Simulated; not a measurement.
Slab: Ca2CoO3, a slab with vacuum.

```
Co Ca O
1.0
     2.32762   -2.31661    0.00000
     2.32762    2.31661    0.00000
    -1.51461    0.00000   10.98152
Co Ca O
1 2 3
Direct
  0.00000 0.00000 0.00000
  0.56299 0.56299 0.20191
  0.43701 0.43701 0.79809
  0.50000 0.50000 0.00000
  0.06150 0.06150 0.19647
  0.93850 0.93850 0.80353
```

Alike in all runs: program unnamed; functional PBE; potentials or basis built-in PAW; cutoff 420 eV (not typed: the program's choice for these potentials); k mesh 7 × 7 × 2; occupations fermi-dirac, width 0.05 eV.

Starts and where they ended:

```tsv
start	free energy over the lowest (meV/atom)	net moment (μB)	site or absolute moments (μB)	gap
collinear spin, ferromagnetic start of up to 1.5 μB; fixed moment 1.5	42.6	1.50	Co +1.44; Ca -0.00; O +0.02, -0.02	-
collinear spin, ferromagnetic start of up to 3 μB; fixed moment 3	0.0	3.00	Co +2.48; Ca -0.00; O +0.22, +0.07	-
collinear spin, ferromagnetic start of up to 1 μB; fixed moment 1	57.7	1.00	Co +1.01; Ca -0.00; O -0.03	-
collinear spin, ferromagnetic start of up to 4 μB; fixed moment 4	191.8	4.00	Co +2.68; Ca +0.01; O +0.32, +0.20	-
collinear spin, ferromagnetic start of up to 2 μB; fixed moment 2	29.7	2.00	Co +1.83; Ca -0.00; O +0.08, -0.01	-
collinear spin, ferromagnetic start of up to 2.5 μB; fixed moment 2.5	15.7	2.50	Co +2.17; Ca -0.00; O +0.14, +0.03	-
collinear spin, program default start; fixed moment 0	95.5	0.00	-	-
collinear spin, ferromagnetic start of up to 0.5 μB; fixed moment 0.5	79.4	0.50	Co +0.54; Ca -0.00; O -0.03, -0.01	-
```

All polarised runs hold their moment fixed, so the table maps the energy against it. A still lower state may exist.

Caveats: the total moment is fixed, so each spin has its own Fermi level; the magnetic or orbital state may not be the lowest (some runs).

Cost: 8 timed runs behind this (PBE single point; inputs of 6 atoms) took 4.9 to 65 s of wall time each (median 20 s), on 2 threads of Arm Neoverse V2. Launch command: `dft run input.yaml --threads 2 --pin off --max-ram 5632MiB --backend cpu --events-out ev --progress --plain --runs-dir out`. The hosts were shared, and the program was a development build.
